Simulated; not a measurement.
# P: properties at the relaxed cell, part 2 of 4

Aim: for P, see whether it has a gap, which orbitals make up the states near it and how charge is shared, see how the gap depends on the functional and relax it again with other functionals.

DFT PBE+D3(BJ), scalar-relativistic, plane waves, PAW. The steps go on from the part before. Steps at another level of theory say so in their titles or inputs.

### 5 Changing settings: ecutrho_ratio 4, xc pbesol

input.yaml reads:

```yaml
crystal:
  lattice:
    - [2.4072602641, 0.0, 0.0]
    - [0.0, 2.4072602641, 0.0]
    - [0.0, 0.0, 2.407368609]
  atoms:
    - { symbol: P, position: [0.0, 0.0, 0.0] }
basis:
  ecutwfc: 500
  ecutrho_ratio: 4
kpoints:
  mp_grid: { grid: [18, 18, 18] }
hamiltonian:
  xc: pbesol
scf:
  occupations: { method: gaussian, width: 0.1 }
output:
  forces: true
  eigenvalues: true
  stress: true
```

On the command line:

```bash
dft run input.yaml --threads 1 --pin off --max-ram 2560MiB --backend cpu --events-out ev --progress --plain --runs-dir out
```

Standard output, shortened:

```text
Warning: 32 symmetry operations that the atoms keep within the bar at which the run's group was sought (crystal.symmetry.tolerance 1.0e-5, or twice it) were not taken beside the 16 unitary ones that the detection took (of a slab, those that keep its plane). If the more symmetric cell is [...]
Warning: RAYON_NUM_THREADS=1 ignored (pool sized by the plan → 1); use --threads N
[...]
Pseudopotentials: kind: paw
Pseudopotential: P, paw, valence charge 5, recommended cutoff 420 eV (normal), P.paw
Functional definition: PBEsol
[...]
Crystal: 1 atoms, lattice volume = 13.950 Å³
[...]
SCF converged after 6 iterations
Free energy (F): -740.051369 eV
[...]
E sigma→0 (E₀):  -740.050431 eV
Entropy (-TS):   -0.001877 eV (-1.877 meV/atom)
Fermi energy:    11.550141 eV
[...]
--- Forces (eV/Å), atoms counted from 1 ---
  atom   1  P      0.00000000     0.00000000     0.00000000
[...]
--- Stress (GPa, compression-positive) ---
        2.106082       0.000000       0.000000
        0.000000       2.106082       0.000000
        0.000000       0.000000       2.098581
  P = ⅓ Tr σ = 2.1036 GPa (21.036 kbar)
--- Band table (eV; the first three rows and the last of 550) ---
  k-point 0: bands = ["-5.3145", "16.8798", "16.8817", "16.8817", "18.2992", "18.2997", "26.2196"]
[...]
```

Run time: 5.9 s. Hardware: 1 thread of Arm Neoverse V1, shared host; peak memory 0.34 GiB.

```csv
run,ending,energy change,pressure (GPa),gap (eV),force (eV/Å),cycles,time
step 4,converged,-,4.6,0.00,0.00,6,34 s
variant,converged,not comparable,2.1,0.00,0.00,6,5.9 s
```

Total energies don't compare across a change of functional; the pressure goes from 4.6 to 2.1 GPa. 

### 6 The same geometry with PBEsol

input.yaml reads:

```yaml
crystal:
  lattice:
    - [2.4072602641, 0.0, 0.0]
    - [0.0, 2.4072602641, 0.0]
    - [0.0, 0.0, 2.407368609]
  atoms:
    - { symbol: P, position: [0.0, 0.0, 0.0] }
basis:
  ecutwfc: 420
kpoints:
  mp_grid: { grid: [18, 18, 18] }
  band_path:
    path:
      - [[0.0, 0.0, 0.0], [0.0, 0.4999925, 0.0], [0.4999925, 0.4999925, 0.0], [0.0, 0.0, 0.0], [0.4999925, 0.4999925, 0.500015], [0.0, 0.4999925, 0.0]]
      - [[0.4999925, 0.4999925, 0.500015], [0.4999925, 0.4999925, 0.0]]
    npoints: 14
hamiltonian:
  xc: pbesol
scf:
  occupations: { method: gaussian, width: 0.1 }
  n_extra_bands: 6
output:
  forces: true
  stress: true
  eigenvalues: true
  populations: true
  dos: { projected: true, de: 0.02, nscf_kmesh: { grid: [27, 27, 27] } }
  bader: true
```

On the command line:

```bash
dft run input.yaml --threads 1 --pin off --max-ram 2560MiB --backend cpu --events-out ev --progress --plain --runs-dir out
```

Standard output:

```text
Warning: 32 symmetry operations that the atoms keep within the bar at which the run's group was sought (crystal.symmetry.tolerance 1.0e-5, or twice it) were not taken beside the 16 unitary ones that the detection took (of a slab, those that keep its plane). If the more symmetric cell is meant, write the vectors of crystal.lattice to more decimals, or, with the positions in fractional coordinates, give it by lengths and angles (which lays the cell in the standard orientation, to which the deck's other Cartesian keys then refer), with the lengths that are meant to be equal typed equal, the angles likewise, and each angle that the symmetry fixes typed at its exact value (of a frozen-density pass: in the run whose state it reads). The detection then takes those 32 too, where the atoms keep them as a group. The lattice (crystal.lattice as typed, or as saved on a frozen-density pass laid at its state's geometry) misses each of them by more than the tolerance, the farthest off changing a squared length by the fraction 9.0e-5. The run does not impose them: its cell is that one, or, where this deck is also told that its lattice was moved onto its group, that cell laid onto the operations that were taken. If the cell is strained on purpose, what lies past the tolerance is rightly left out.
Warning: RAYON_NUM_THREADS=1 ignored (pool sized by the plan → 1); use --threads N
scf.n_extra_bands = 6 over 3 filled bands (N_el = 5.0): the run solves 9 bands
[... 4 set-up lines as earlier in the session ...]
  exchange = pbesol_x
  correlation = pbesol_c
Crystal: 1 atoms, lattice volume = 13.950 Å³
Basis set: ecut = 420 eV, 257 PW (Γ), exchange–correlation on 36×36×36 points (8 copies of the dense FFT grid, shifted against one another)
Bands: 9, of which v1, the nominal top of the filled ones, is band 3 counted from 1 (2 counted from 0)
[... 2 set-up lines as earlier in the session ...]
k-points: 550 of 5832
[... 2 set-up lines as earlier in the session ...]
PAW frozen core: P, regenerated for the run's functional, and the local potential with it (the file was generated under x = pbe(κ = 0.804, μ = 0.2195149727645171), c = pbe(β = 0.06672455060314922))
PAW one-centre angular grid: P, 110 points (default); XC on 64 Gauss nodes
[... 2 set-up lines as earlier in the session ...]
Functional: x = pbesol(κ = 0.804, μ = 0.12345679012345678), c = pbesol(β = 0.046)
SCF iter   1: F=—  HF=-740.050984 eV  |F-HF|=—  |Δ(HF+E_count)|=         —  Δρ=1.39e-3  dr2=9.81e-5  ethr=1.77e-3  ⟨swp⟩=6.2  Hψ=40937  notcnv=0  defer=164
preconditioner: auto → none  [insulator: Δε(μ)=0.111 eV  Ē_g=19.519 eV  σ=0.100 eV  W_gap=0.57  n_scr=0 (ndim 8)  ℏωp=22.2 eV  f_vac=0.000  D(μ)=0.37/eV (n_scr^D=0)  ε∞_Penn≈2.3]
SCF iter   2: F=—  HF=-740.051007 eV  |F-HF|=—  |Δ(HF+E_count)|=   2.30e-5  Δρ=7.61e-4  dr2=3.77e-5  ethr=1.96e-6  ⟨swp⟩=2.0  Hψ=10372  notcnv=0  defer=209
SCF iter   3: F=—  HF=-740.051029 eV  |F-HF|=—  |Δ(HF+E_count)|=   2.20e-5  Δρ=2.22e-4  dr2=7.81e-6  ethr=7.54e-7  ⟨swp⟩=2.0  Hψ=5359  notcnv=0  defer=209
SCF iter   4: F=—  HF=-740.051025 eV  |F-HF|=—  |Δ(HF+E_count)|=   3.32e-6  Δρ=7.88e-5  dr2=9.52e-7  ethr=1.56e-7  ⟨swp⟩=2.0  Hψ=5287  notcnv=0  defer=209
iter 5 did not close the SCF: its close was put off for the readings that it lacked (scf_convergence_deferred on its scf_iter line)
SCF iter   5: F=-740.051025 eV  HF=-740.051025 eV  |F-HF|=1.57e-8  |Δ(HF+E_count)|=   4.68e-7  Δρ=1.25e-5  dr2=2.68e-8  ethr=1.90e-8  ⟨swp⟩=2.1  Hψ=5361  notcnv=0  defer=209
SCF iter   6: F=-740.051025 eV  HF=-740.051025 eV  |F-HF|=2.10e-9  |Δ(HF+E_count)|=   1.00e-8  Δρ=4.57e-6  dr2=3.57e-9  ethr=5.36e-10  ⟨swp⟩=5.7  Hψ=25189  notcnv=0
SCF 1 converged in 6 iterations: F = -740.051025 eV  dr2 = 3.57e-9
NSCF: frozen V_eff on 86 k-points
NSCF: frozen V_eff on 1470 k-points
SCF converged after 6 iterations
Free energy (F): -740.051025 eV
Harris-Foulkes:  -740.051025 eV  (|F-HF|=2.10e-9)
Internal energy: -740.049149 eV  (E = F + TS)
E sigma→0 (E₀):  -740.050087 eV
Entropy (-TS):   -0.001876 eV (-1.876 meV/atom)
Fermi energy:    11.550256 eV
--- Per-component energies (eV) ---
  E_band       = 23.618891
  E_kinetic    = 72.548405
  E_local      = -22.992027  (includes V_loc(G=0)·N_el)
  E_nonlocal   = 33.497494
  E_hartree    = 5.230203
  E_xc         = -62.221742
  E_vxc        = -62.337599  (∫ρ·V_xc dr)
  E_paw        = -554.010469  (= ΣΔE_a)
  E_vpaw       = -7.558033  (= ΣTr[D̂ρ^β])
  E_aug_tail   = 0.000003  (compensation charges beyond the density's cutoff)
  E_ewald      = -212.147111
  E_core_change = 0.046096  (= ΣΔE_core)
  E_smearing   = -0.001876  (= −TS)
  E_closure    = -0.000000  (closes the sum)
  Σ components = -740.051025   (vs F -740.051025, Δ=0.00e0)
--- Forces (eV/Å), atoms counted from 1 ---
  atom   1  P      0.00000000    -0.00000000     0.00000000
  max |Σ_I F_I| component: 2.77e-32 eV/Å
--- Stress (GPa, compression-positive) ---
        2.111060       0.000000       0.000000
        0.000000       2.111060       0.000000
        0.000000       0.000000       2.103541
  P = ⅓ Tr σ = 2.1086 GPa (21.086 kbar)
--- Band table (eV; the first three rows and the last of 550) ---
  k-point 0: bands = ["-5.3143", "16.8799", "16.8818", "16.8818", "18.2995", "18.3001", "26.2201", "35.6699", "35.6699"]
  k-point 1: bands = ["-5.2414", "15.3669", "16.9397", "16.9397", "18.3575", "19.7157", "26.4702", "35.1959", "35.1959"]
  k-point 2: bands = ["-5.0231", "13.3193", "17.1120", "17.1120", "18.5277", "21.4257", "27.2532", "34.0222", "34.0222"]
  k-point 549: bands = ["9.4235", "9.4235", "9.4244", "10.5019", "16.0716", "16.0723", "16.0723", "22.3691", "42.2665"]
--- Löwdin populations: 1 site ---
  site symbol       q [e]
     0      P      4.9103
  spilling = 0.017932 (of n_electrons = 5.000000)
--- Bader charges: 1 site ---
  site symbol  charge [e]  shift [e]
     0      P      0.0000     0.0000
  estimated error of the sums over rays = 6.4e-7 e
```

Run time: 20 s. Hardware: 1 thread of Arm Neoverse V1, shared host; peak memory 0.36 GiB.

By site:

```csv
atom,Löwdin electrons,Bader charge (e),Bader volume (Å³)
P1,4.91,+0.00,13.9
```

bands.tsv at the labelled points (eV, zero at the Fermi level; the bands nearest the Fermi level):

```
point  band 1  band 2  band 3  band 4  band 5  band 6  band 7
    Γ  -16.86    5.33    5.33    5.33    6.75    6.75   14.67
    X  -12.30   -9.00    8.34    8.35    9.37   14.36   14.36
    M   -7.32   -5.40   -5.40    0.68   11.14   16.88   16.88
    Γ  -16.86    5.33    5.33    5.33    6.75    6.75   14.67
    R   -2.13   -2.13   -2.13   -1.05    4.52    4.52    4.52
    X  -12.30   -9.00    8.34    8.35    9.37   14.36   14.36
    R   -2.13   -2.13   -2.13   -1.05    4.52    4.52    4.52
    M   -7.32   -5.40   -5.40    0.68   11.14   16.88   16.88
```

Counts of states by energy window (eV from the Fermi level), total and by projection:

| from | to | total | P 3s | P 3p |
| --- | --- | --- | --- | --- |
| -8 | -7 | 0.30 | 0.08 | 0.22 |
| -7 | -6 | 0.34 | 0.05 | 0.28 |
| -6 | -5 | 0.45 | 0.05 | 0.40 |
| -5 | -4 | 0.45 | 0.05 | 0.39 |
| -4 | -3 | 0.43 | 0.05 | 0.36 |
| -3 | -2 | 0.43 | 0.06 | 0.36 |
| -2 | -1 | 0.39 | 0.06 | 0.32 |
| -1 | 0 | 0.32 | 0.05 | 0.26 |
| 0 | 1 | 0.30 | 0.04 | 0.22 |
| 1 | 2 | 0.39 | 0.07 | 0.22 |
| 2 | 3 | 0.45 | 0.07 | 0.23 |
| 3 | 4 | 0.48 | 0.06 | 0.23 |
| 4 | 5 | 0.55 | 0.05 | 0.26 |
| 5 | 6 | 0.60 | 0.04 | 0.31 |

A further 2 or so states lie below the table's range.

### 7 Variant: ecutwfc 200 eV, dr2_threshold 1.0e-05

input.yaml reads:

```yaml
crystal:
  lattice:
    - [2.4072602641, 0.0, 0.0]
    - [0.0, 2.4072602641, 0.0]
    - [0.0, 0.0, 2.407368609]
  atoms:
    - { symbol: P, position: [0.0, 0.0, 0.0] }
basis:
  ecutwfc: "200 eV"
kpoints:
  mp_grid: { grid: [18, 18, 18] }
hamiltonian:
  xc: pbesol
scf:
  occupations: { method: gaussian, width: 0.1 }
  convergence: { dr2_threshold: 1.0e-05 }
output:
  forces: true
  eigenvalues: true
  stress: true
```

On the command line:

```bash
dft run input.yaml --threads 1 --pin off --max-ram 2560MiB --backend cpu --events-out ev --progress --plain --runs-dir out
```

Standard output, shortened:

```text
Warning: 32 symmetry operations that the atoms keep within the bar at which the run's group was sought (crystal.symmetry.tolerance 1.0e-5, or twice it) were not taken beside the 16 unitary ones that the detection took (of a slab, those that keep its plane). If the more symmetric cell is [...]
Warning: basis.ecutwfc = 200 eV is below the records' recommended 420 eV, and the density's cutoff is lower with it unless basis.ecutrho_ratio is high enough to keep the records' density cutoff: compare with a run at a higher cutoff
Warning: scf.convergence.dr2_threshold = 1e-5 eV is looser than this run's default, which is 1e-7 eV or tighter. The error in the forces grows as the threshold's square root, so leave the key out unless less accurate forces are enough
[...]
Warning: output.stress: scf.convergence.dr2_threshold = 1e-5 eV is looser than the 1e-10 eV advised for a printed stress (1e-10 eV for each atom of the cell: 1). What an SCF threshold leaves in a stress goes as its square root, and in the free energy as the threshold itself, and one [...]
Warning: RAYON_NUM_THREADS=1 ignored (pool sized by the plan → 1); use --threads N
[...]
[... 2 set-up lines as earlier in the session ...]
k-points: 550 of 5832
[...]
SCF iter   1: F=—  HF=-739.432374 eV  |F-HF|=—  |Δ(HF+E_count)|=         —  Δρ=1.26e-2  dr2=6.42e-3  ethr=1.77e-3  ⟨swp⟩=5.3  Hψ=32835  notcnv=0
[...]
SCF iter   6: F=-739.434834 eV  HF=-739.434834 eV  |F-HF|=5.04e-9  |Δ(HF+E_count)|=   1.73e-7  Δρ=7.04e-6  dr2=8.61e-9  ethr=7.94e-9  ⟨swp⟩=3.0  Hψ=18896  notcnv=0
[...]
SCF converged after 6 iterations
Free energy (F): -739.434834 eV
[...]
E sigma→0 (E₀):  -739.433841 eV
Entropy (-TS):   -0.001987 eV (-1.987 meV/atom)
Fermi energy:    11.603661 eV
[...]
--- Forces (eV/Å), atoms counted from 1 ---
  atom   1  P      0.00000000     0.00000000     0.00000000
[...]
--- Stress (GPa, compression-positive) ---
        0.103697       0.000000       0.000000
        0.000000       0.103697       0.000000
        0.000000       0.000000       0.097184
  P = ⅓ Tr σ = 0.1015 GPa (1.015 kbar)
--- Band table (eV; the first three rows and the last of 550) ---
  k-point 0: bands = ["-5.1082", "16.8536", "16.8556", "16.8556", "18.5293", "18.5299", "26.6862"]
[...]
```

It took 2.8 s on 1 thread of Arm Neoverse V1, shared host; peak memory 0.27 GiB.

```csv
run,ending,energy change,pressure (GPa),gap (eV),force (eV/Å),cycles,time
step 6,converged,0,2.1,0.00,0.00,6,20 s
variant,converged,+616.2 meV/atom,0.1,0.00,0.00,6,2.8 s
```

Changing the cutoff and convergence setting moves the energy by +616.2 meV/atom, and the pressure goes from 2.1 to 0.1 GPa. The lower cutoff gives the higher energy: the smaller basis describes the state less well. The log warns that the cutoff is under what these potentials recommend, so the shift is basis error. The variant is not converged in its settings.

### 8 Comparison of the levels of theory

```csv
level,gap (eV),pressure (GPa),CPU time,against the first
PBE+D3(BJ),0.00,0.0,19 s,× 1
r2SCAN,0.00,4.6,34 s,× 1.8
PBEsol,0.00,2.1,20 s,× 1
```

All at the geometry relaxed with the first.

[end of part 2 of 4]
